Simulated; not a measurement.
# Ta(110) (Fm-3m bulk, slab 7 Å thick) with one Ta vacancy in a 2 × 2 cell: relaxation and tunnelling images

The task: relax Ta(110) (Fm-3m bulk, slab 7 Å thick) with one Ta vacancy in a 2 × 2 cell and compute the vacuum tail of its states by energy, as an STM tip samples it.

Computed with an electronic-structure code (DFT PBEsol, scalar-relativistic, plane waves, PAW, unless a step's input says otherwise).

**1. Starting point**

It takes space group Pmm2 (No. 25, orthorhombic). Conventional cell: a = 5.968 Å, b = 8.440 Å, c = 24.460 Å, α = 90.00°, β = 90.00°, γ = 90.00°. Ta (site symmetry 1) has 7 Ta at 2.98 Å as nearest neighbours. Ta (site symmetry mm2) has 11 Ta at 2.98 Å as nearest neighbours. Around Ta (site symmetry 1) lie 12 Ta at 2.98 Å. Ta (site symmetry mm2) has 12 Ta at 2.98 Å as nearest neighbours. Only part of the 14 independent sites is listed.

Coordinates:

```cif
data_structure
_symmetry_space_group_name_H-M 'P 1'
_symmetry_Int_Tables_number 1
_cell_length_a 5.9680
_cell_length_b 8.4400
_cell_length_c 24.4600
_cell_angle_alpha 90.000
_cell_angle_beta 90.000
_cell_angle_gamma 90.000
_cell_volume 1232.04
loop_
_atom_site_label
_atom_site_type_symbol
_atom_site_fract_x
_atom_site_fract_y
_atom_site_fract_z
_atom_site_occupancy
Ta1 Ta 0.25000 0.25000 0.34751 1
Ta2 Ta 0.25000 0.75000 0.34751 1
Ta3 Ta 0.75000 0.25000 0.34751 1
Ta4 Ta 0.75000 0.75000 0.34751 1
Ta5 Ta 0.00000 0.00000 0.40850 1
Ta6 Ta 0.00000 0.50000 0.40850 1
Ta7 Ta 0.50000 0.00000 0.40850 1
Ta8 Ta 0.50000 0.50000 0.40850 1
Ta9 Ta 0.25000 0.25000 0.46950 1
Ta10 Ta 0.25000 0.75000 0.46950 1
Ta11 Ta 0.75000 0.25000 0.46950 1
Ta12 Ta 0.75000 0.75000 0.46950 1
Ta13 Ta 0.00000 0.00000 0.53050 1
Ta14 Ta 0.00000 0.50000 0.53050 1
Ta15 Ta 0.50000 0.00000 0.53050 1
Ta16 Ta 0.50000 0.50000 0.53050 1
Ta17 Ta 0.25000 0.25000 0.59150 1
Ta18 Ta 0.25000 0.75000 0.59150 1
Ta19 Ta 0.75000 0.25000 0.59150 1
Ta20 Ta 0.75000 0.75000 0.59150 1
Ta21 Ta 0.00000 0.00000 0.65249 1
Ta22 Ta 0.00000 0.50000 0.65249 1
Ta23 Ta 0.50000 0.00000 0.65249 1
```

Slab cut from the bulk at the bulk's listed lattice constants, lower half held.

**2. Relaxing the atoms**

input.yaml

```yaml
crystal:
  lattice:
    - [5.96798124, 0.0, 0.0]
    - [0.0, 8.44, 0.0]
    - [0.0, 0.0, 24.4599762968]
  atoms:
    - { symbol: Ta, position: [0.25, 0.25, 0.3475064692] }
    - { symbol: Ta, position: [0.25, 0.75, 0.3475064692] }
    - { symbol: Ta, position: [0.75, 0.25, 0.3475064692] }
    - { symbol: Ta, position: [0.75, 0.75, 0.3475064692] }
    - { symbol: Ta, position: [0.0, 0.0, 0.4085038753] }
    - { symbol: Ta, position: [0.0, 0.5, 0.4085038753] }
    - { symbol: Ta, position: [0.5, 0.0, 0.4085038753] }
    - { symbol: Ta, position: [0.5, 0.5, 0.4085038753] }
    - { symbol: Ta, position: [0.25, 0.25, 0.4695012918] }
    - { symbol: Ta, position: [0.25, 0.75, 0.4695012918] }
    - { symbol: Ta, position: [0.75, 0.25, 0.4695012918] }
    - { symbol: Ta, position: [0.75, 0.75, 0.4695012918] }
    - { symbol: Ta, position: [0.0, 0.0, 0.5304987082] }
    - { symbol: Ta, position: [0.0, 0.5, 0.5304987082] }
    - { symbol: Ta, position: [0.5, 0.0, 0.5304987082] }
    - { symbol: Ta, position: [0.5, 0.5, 0.5304987082] }
    - { symbol: Ta, position: [0.25, 0.25, 0.5914961247] }
    - { symbol: Ta, position: [0.25, 0.75, 0.5914961247] }
    - { symbol: Ta, position: [0.75, 0.25, 0.5914961247] }
    - { symbol: Ta, position: [0.75, 0.75, 0.5914961247] }
    - { symbol: Ta, position: [0.0, 0.0, 0.6524935308] }
    - { symbol: Ta, position: [0.0, 0.5, 0.6524935308] }
    - { symbol: Ta, position: [0.5, 0.0, 0.6524935308] }
basis:
  ecutwfc: 420.0
  fft_grid_basis: typed
kpoints:
  mp_grid: { grid: [5, 3, 1] }
hamiltonian:
  xc: pbesol
  pseudopotentials: { kind: paw }
scf:
  occupations: { method: gaussian, width: 0.1 }
output:
  forces: true
  eigenvalues: true
efield:
  axis: 3
  dipole_correction: true
  ramp_width: 0.04
relax:
  adjacent_minimum: "off"
  f_tol: 0.04
  max_steps: 40
  constraints: [{ sites: [0, 1, 2, 3, 4, 5, 6, 7, 8, 9, 10, 11] }]
```

Started as:

```sh
dft run input.yaml --threads 4 --pin off --max-ram 8847MiB --backend cpu --events-out ev --progress --plain --runs-dir out
```

The log of the run:

```text
Warning: RAYON_NUM_THREADS=4 ignored (pool sized by the plan → 4); use --threads N
Engine: dft, aarch64-unknown-linux-gnu
Pseudopotentials: kind: paw
Pseudopotential: Ta, paw, valence charge 13, recommended cutoff 420 eV (normal), Ta.paw
Functional definition: PBEsol
  exchange = pbesol_x
  correlation = pbesol_c
Crystal: 23 atoms, lattice volume = 1232.043 Å³
Basis set: ecut = 420 eV, 24011 PW (Γ), exchange–correlation on 80×120×360 points (8 copies of the dense FFT grid, shifted against one another)
Bands: 180, of which v1, the nominal top of the filled ones, is band 150 counted from 1 (149 counted from 0)
Symmetry: 4 space group operations
Space group: Pmm2 (ITA 25), of the structure as read, at distance tolerance 1.1e-4 Å
k-points: 6 of 15
Non-local potential: Ta, projectors of the file, l = 0: 3, l = 1: 2, l = 2: 2, l = 3: 1
PAW form: soft (Blöchl's): semilocal exchange-correlation on the pseudo side does not see the compensation charge
PAW frozen core: Ta, regenerated for the run's functional, and the local potential with it (the file was generated under x = pbe(κ = 0.804, μ = 0.2195149727645171), c = pbe(β = 0.06672455060314922))
PAW one-centre angular grid: Ta, 590 points (default); XC on 64 Gauss nodes
Initial density: superposition of atomic densities (neutral atoms: chi_scale 0, normalization atom), corrected by the library's trained network
Initial wavefunctions: pseudopotential atomic-orbital guess
Functional: x = pbesol(κ = 0.804, μ = 0.12345679012345678), c = pbesol(β = 0.046)
SCF iter   1: F=—  HF=-225523.369985 eV  |F-HF|=—  |Δ(HF+E_count)|=         —  Δρ=5.34e-3  dr2=3.79e0  ethr=1.77e-3  p=0.032 e·Å  D=4.73e-3 V/Å  ΔV_dip=-0.12 eV  dr2_dipole=1.70e0  V_vac-E_F(+/−)=4.08/4.19 eV  ⟨swp⟩=11.3  Hψ=5396  notcnv=0
efield: sawtooth ramp at fractional position 0.9800 (placed from the atoms, in the widest stretch of the axis that holds none; the zero of the levels goes with the place), width 0.0400; the density the first Hamiltonian is built on has a dipole p = 0.032 e·Å; the dipole correction subtracts the counter field D = 4.73e-3 V/Å, which shifts the + side's vacuum level by -0.12 eV against the − side's; the planar-averaged density in the ramp window peaks in size at 4.6e-5 e/Å³
preconditioner: auto → LDOS  [metal: Δε(μ)=0.014 eV  Ē_g=3.121 eV  σ=0.100 eV  W_gap=0.08  n_scr=196 (ndim 8)  ℏωp=11.3 eV  f_vac=0.547  D(μ)=37.28/eV (n_scr^D=264)  β→1.0]
SCF iter   2: F=—  HF=-225523.268334 eV  |F-HF|=—  |Δ(HF+E_count)|=   1.02e-1  Δρ=1.70e-3  dr2=1.15e-1  ethr=1.27e-3  p=-0.006 e·Å  D=-8.94e-4 V/Å  ΔV_dip=0.02 eV  dr2_dipole=5.04e-2  V_vac-E_F(+/−)=3.91/3.89 eV  ⟨swp⟩=1.3  Hψ=1249  notcnv=0  defer=14
SCF iter   3: F=—  HF=-225523.267208 eV  |F-HF|=—  |Δ(HF+E_count)|=   1.13e-3  Δρ=6.39e-4  dr2=2.97e-2  ethr=3.86e-5  p=0.018 e·Å  D=2.65e-3 V/Å  ΔV_dip=-0.06 eV  dr2_dipole=1.04e-2  V_vac-E_F(+/−)=3.85/3.92 eV  ⟨swp⟩=2.5  Hψ=1815  notcnv=0  defer=30
SCF iter   4: F=—  HF=-225523.266509 eV  |F-HF|=—  |Δ(HF+E_count)|=   6.99e-4  Δρ=2.20e-4  dr2=2.48e-3  ethr=9.94e-6  p=0.017 e·Å  D=2.46e-3 V/Å  ΔV_dip=-0.06 eV  dr2_dipole=2.06e-4  V_vac-E_F(+/−)=3.82/3.88 eV  ⟨swp⟩=2.0  Hψ=1230  notcnv=0  defer=24
SCF iter   5: F=—  HF=-225523.266630 eV  |F-HF|=—  |Δ(HF+E_count)|=   1.20e-4  Δρ=7.35e-5  dr2=1.79e-4  ethr=8.29e-7  p=0.019 e·Å  D=2.85e-3 V/Å  ΔV_dip=-0.07 eV  dr2_dipole=1.72e-5  V_vac-E_F(+/−)=3.79/3.86 eV  ⟨swp⟩=2.0  Hψ=1343  notcnv=0  defer=16
SCF iter   6: F=-225523.266653 eV  HF=-225523.266660 eV  |F-HF|=7.34e-6  |Δ(HF+E_count)|=   3.03e-5  Δρ=2.44e-5  dr2=2.17e-5  ethr=1.34e-8  p=0.021 e·Å  D=3.05e-3 V/Å  ΔV_dip=-0.07 eV  dr2_dipole=1.39e-6  V_vac-E_F(+/−)=3.78/3.86 eV  ⟨swp⟩=15.8  Hψ=5918  notcnv=0
SCF 1 converged in 6 iterations: F = -225523.266653 eV  dr2 = 2.17e-5
relax step   1: F+E_penalty+E_count = -225523.26665259 eV  Δ(F+E_penalty+E_count) = +0.000e0 eV  max|allowed force component| = 3.328e0 eV/Å  Δτ_max = 0.0000 Å  (6 SCF iters, dr2 threshold 4.00e-5 eV, accepted)
[... from here on, the SCF cycles and remarks between the steps are left out ...]
relax step   2: F+E_penalty+E_count = -225524.28593050 eV  Δ(F+E_penalty+E_count) = -1.019e0 eV  max|allowed force component| = 1.476e0 eV/Å  Δτ_max = 0.1950 Å  (6 SCF iters, dr2 threshold 1.00e-4 eV, accepted)
relax step   3: F+E_penalty+E_count = -225524.79566654 eV  Δ(F+E_penalty+E_count) = -5.097e-1 eV  max|allowed force component| = 7.268e-1 eV/Å  Δτ_max = 0.1949 Å  (6 SCF iters, dr2 threshold 1.00e-4 eV, accepted)
relax step   4: F+E_penalty+E_count = -225525.01502432 eV  Δ(F+E_penalty+E_count) = -2.194e-1 eV  max|allowed force component| = 2.562e-1 eV/Å  Δτ_max = 0.1954 Å  (6 SCF iters, dr2 threshold 1.00e-4 eV, accepted)
relax step   5: F+E_penalty+E_count = -225525.05955629 eV  Δ(F+E_penalty+E_count) = -4.453e-2 eV  max|allowed force component| = 2.024e-1 eV/Å  Δτ_max = 0.1248 Å  (7 SCF iters, dr2 threshold 8.15e-6 eV, accepted)
relax step   6: F+E_penalty+E_count = -225525.06541743 eV  Δ(F+E_penalty+E_count) = -5.861e-3 eV  max|allowed force component| = 8.691e-2 eV/Å  Δτ_max = 0.0481 Å  (6 SCF iters, dr2 threshold 5.09e-6 eV, accepted)
relax step   7: F+E_penalty+E_count = -225525.06390419 eV  Δ(F+E_penalty+E_count) = +1.513e-3 eV  max|allowed force component| = 2.152e-1 eV/Å  Δτ_max = 0.0118 Å  (7 SCF iters, rejected (line search))
relax step   8: F+E_penalty+E_count = -225525.06690309 eV  Δ(F+E_penalty+E_count) = -1.486e-3 eV  max|allowed force component| = 4.054e-2 eV/Å  Δτ_max = 0.0058 Å  (7 SCF iters, accepted)
relax step   9: F+E_penalty+E_count = -225525.06727791 eV  Δ(F+E_penalty+E_count) = -3.748e-4 eV  max|allowed force component| = 1.247e-2 eV/Å  Δτ_max = 0.0145 Å  (6 SCF iters, accepted)
SCF converged after 6 iterations
Free energy (F): -225525.067278 eV
Harris-Foulkes:  -225525.067278 eV  (|F-HF|=1.27e-8)
Internal energy: -225524.873338 eV  (E = F + TS)
E sigma→0 (E₀):  -225524.970308 eV
Entropy (-TS):   -0.193940 eV (-8.432 meV/atom)
Fermi energy:    3.840516 eV
Dipole field:    D = -0.004023 V/Å  (p = -0.027392 e·Å, saw-weighted, corrected)
Work function:   Φ+ = 3.9697 eV   Φ− = 3.8712 eV
Levels:          The Fermi level and band energies are counted from a zero that moves with the ramp; work functions are not
--- Per-component energies (eV) ---
  E_band       = -6912.523714
  E_kinetic    = 8369.800700
  E_local      = -299977.313068  (includes V_loc(G=0)·N_el)
  E_nonlocal   = 401.268648
  E_hartree    = 145786.805710
  E_xc         = -4956.938455
  E_vxc        = -4643.502170  (∫ρ·V_xc dr)
  E_paw        = -190260.710704  (= ΣΔE_a)
  E_vpaw       = -2636.052334  (= ΣTr[D̂ρ^β])
  E_aug_tail   = 0.003413  (compensation charges beyond the density's cutoff)
  E_efield     = 0.000055  (sawtooth field / dipole correction)
  E_vefield    = -0.308465  (∫n·V_field dr)
  E_ewald      = 115107.296495
  E_core_change = 4.913869  (= ΣΔE_core)
  E_smearing   = -0.193940  (= −TS)
  E_closure    = -0.000000  (closes the sum)
  Σ components = -225525.067278   (vs F -225525.067278, Δ=0.00e0)
--- Forces (eV/Å), atoms counted from 1 ---
  atom   1  Ta    -0.00353174     0.01856413     1.87017504
  atom   2  Ta    -0.00353174    -0.01856413     1.87017504
  atom   3  Ta     0.00353174     0.01856413     1.87017504
  atom   4  Ta     0.00353174    -0.01856413     1.87017504
  atom   5  Ta     0.00000000     0.00000000    -2.11504772
  atom   6  Ta     0.00000000    -0.00000000    -2.23048925
  atom   7  Ta     0.00000000    -0.00000000    -1.29106406
  atom   8  Ta     0.00000000    -0.00000000    -0.91133752
  atom   9  Ta     0.50924729     0.42464831    -0.23343404
  atom  10  Ta     0.50924729    -0.42464831    -0.23343404
  atom  11  Ta    -0.50924729     0.42464831    -0.23343404
  atom  12  Ta    -0.50924729    -0.42464831    -0.23343404
  atom  13  Ta    -0.00000000    -0.00000000     0.00142326
  atom  14  Ta    -0.00000000    -0.00000000     0.00491905
  atom  15  Ta     0.00000000     0.00000000    -0.00224715
  atom  16  Ta    -0.00000000    -0.00000000     0.00346668
  atom  17  Ta    -0.01095144    -0.00868869     0.00206962
  atom  18  Ta    -0.01095144     0.00868869     0.00206962
  atom  19  Ta     0.01095144    -0.00868869     0.00206962
  atom  20  Ta     0.01095144     0.00868869     0.00206962
  atom  21  Ta     0.00000000     0.00000000    -0.00137121
  atom  22  Ta     0.00000000     0.00000000    -0.01247134
  atom  23  Ta     0.00000000    -0.00000000    -0.00115791
  max |Σ_I F_I| component: 1.35e-4 eV/Å
--- Band table (eV; the first three rows and the last of 6) ---
  k-point 0: bands = ["-64.2110", "-64.2091", "-64.1807", "-64.1805", "-63.8091", "-63.7908", "-63.7682", "-63.6949", "-63.6833", "-63.6700", "-63.6260", "-63.6232", "-63.5985", "-63.5960", "-63.5958", "-63.5921", "-63.5848", "-63.5616", "-63.5613", "-63.4765", "-63.3929", "-63.3215", "-63.2378", "-30.9233", "-30.9161", "-30.8754", "-30.8483", "-30.8467", "-30.8283", "-30.8039", "-30.8004", "-30.7616", "-30.7576", "-30.7424", "-30.6906", "-30.6652", "-30.6534", "-30.6128", "-30.6026", "-30.5885", "-30.5238", "-30.5160", "-30.5158", "-30.4617", "-30.4303", "-30.4298", "-30.4012", "-30.3898", "-30.3564", "-30.3437", "-30.3367", "-30.3146", "-30.2900", "-30.2687", "-30.2505", "-30.2302", "-30.2300", "-30.2153", "-30.1757", "-30.1293", "-30.1208", "-30.1098", "-30.0927", "-30.0799", "-30.0773", "-30.0684", "-30.0232", "-30.0221", "-30.0073", "-29.9909", "-29.9712", "-29.9679", "-29.9582", "-29.9306", "-29.9234", "-29.9110", "-29.9030", "-29.8839", "-29.8624", "-29.8468", "-29.8234", "-29.8076", "-29.7363", "-29.7123", "-29.6903", "-29.6470", "-29.6402", "-29.6229", "-29.6165", "-29.5557", "-29.5013", "-29.3890", "-3.7945", "-2.2722", "-1.2151", "-1.1999", "-0.7529", "-0.7073", "-0.5291", "-0.3818", "-0.3353", "-0.3187", "-0.2973", "-0.2753", "-0.2515", "0.3313", "0.4726", "0.5131", "0.6400", "0.7338", "0.8239", "0.9031", "1.0881", "1.1032", "1.3223", "1.3315", "1.3906", "1.5117", "1.6361", "1.7367", "1.8826", "2.0505", "2.1171", "2.2745", "2.3374", "2.4046", "2.4882", "2.5356", "2.5712", "2.5771", "2.7222", "2.7997", "2.8192", "2.8915", "2.9009", "3.0207", "3.0341", "3.0440", "3.2708", "3.4265", "3.5365", "3.6471", "3.6536", "3.7106", "3.7609", "3.8391", "3.8612", "3.8621", "3.9307", "3.9685", "4.0972", "4.1339", "4.1717", "4.1728", "4.2579", "4.2717", "4.4097", "4.4383", "4.5116", "4.6644", "4.6941", "4.7051", "4.7687", "4.8928", "4.8937", "5.0959", "5.1471", "5.3131", "5.3210", "5.3710", "5.4244", "5.4640", "5.6355", "5.7511", "5.7553", "5.7782", "5.8861", "6.0599", "6.0800", "6.0864"]
[... 3 lines left out ...]
--- Relaxed structure (9 steps of the walk, 8 accepted, 0 SCFs on fresh bases) ---
  F+E_penalty+E_count = -225525.06727791 eV   max|allowed force component| = 1.247e-2 eV/Å
  atoms:
    - { symbol: Ta, position: [0.25, 0.25000000000000006, 0.3475064692000001] }
    - { symbol: Ta, position: [0.25, 0.7500000000000002, 0.3475064692000001] }
    - { symbol: Ta, position: [0.75, 0.25000000000000006, 0.3475064692000001] }
    - { symbol: Ta, position: [0.75, 0.7500000000000002, 0.3475064692000001] }
    - { symbol: Ta, position: [0.0, 0.0, 0.4085038753000001] }
    - { symbol: Ta, position: [0.0, 0.5000000000000001, 0.4085038753000001] }
    - { symbol: Ta, position: [0.5, 0.0, 0.4085038753000001] }
    - { symbol: Ta, position: [0.5, 0.5000000000000001, 0.4085038753000001] }
    - { symbol: Ta, position: [0.25, 0.25000000000000006, 0.4695012918000001] }
    - { symbol: Ta, position: [0.25, 0.7500000000000002, 0.4695012918000001] }
    - { symbol: Ta, position: [0.75, 0.25000000000000006, 0.4695012918000001] }
    - { symbol: Ta, position: [0.75, 0.7500000000000002, 0.4695012918000001] }
    - { symbol: Ta, position: [2.619892432042025e-18, -2.24027303374257e-33, 0.5189834244579529] }
    - { symbol: Ta, position: [1.6641539085931869e-18, 0.5000000000000001, 0.5231842077214628] }
    - { symbol: Ta, position: [0.5, -1.2772085842502666e-34, 0.5298565170256013] }
    - { symbol: Ta, position: [0.5, 0.5000000000000001, 0.5359709984633979] }
    - { symbol: Ta, position: [0.25494692842325234, 0.25461453414084223, 0.5881540400229508] }
    - { symbol: Ta, position: [0.25494692842325234, 0.745385465859158, 0.5881540400229508] }
    - { symbol: Ta, position: [0.7450530715767476, 0.25461453414084223, 0.5881540400229508] }
    - { symbol: Ta, position: [0.7450530715767476, 0.745385465859158, 0.5881540400229508] }
    - { symbol: Ta, position: [5.8733457237082365e-18, -3.934140377134872e-33, 0.626678256212209] }
    - { symbol: Ta, position: [5.165906094825978e-18, 0.5000000000000001, 0.6297876846594672] }
    - { symbol: Ta, position: [0.5, -1.9954273349822726e-33, 0.6396596663541204] }
```

Run time: 7.7 min. Hardware: 4 threads of Arm Neoverse V1, shared host; peak memory 4.1 GiB.

The steps of the relaxation:

| step | E - E(step 1) (eV/cell) | largest force component (eV/Å) |
| --- | --- | --- |
| 1 | 0.0000 | 3.3283 |
| 2 | -1.0193 | 1.4758 |
| 3 | -1.5290 | 0.7268 |
| 4 | -1.7484 | 0.2562 |
| 5 | -1.7929 | 0.2024 |
| 6 | -1.7988 | 0.0869 |
| 7 | -1.7973 | 0.2152 |
| 8 | -1.8003 | 0.0405 |
| 9 | -1.8006 | 0.0125 |

Step 1 is the start. Step 7 was tried and not accepted.

A dipole layer in the vacuum cancels the field that periodic copies would set up if the slab's two faces differ.

Atoms 1, 2, 3, 4, 5, 6, 7, 8, 9, 10, 11, 12, counted from 1, stay fixed.

Read from this run: work function 3.97 eV (top face), 3.87 eV (bottom face); dipole along +c -0.027 e·Å per cell.

[end of part 1 of 2]
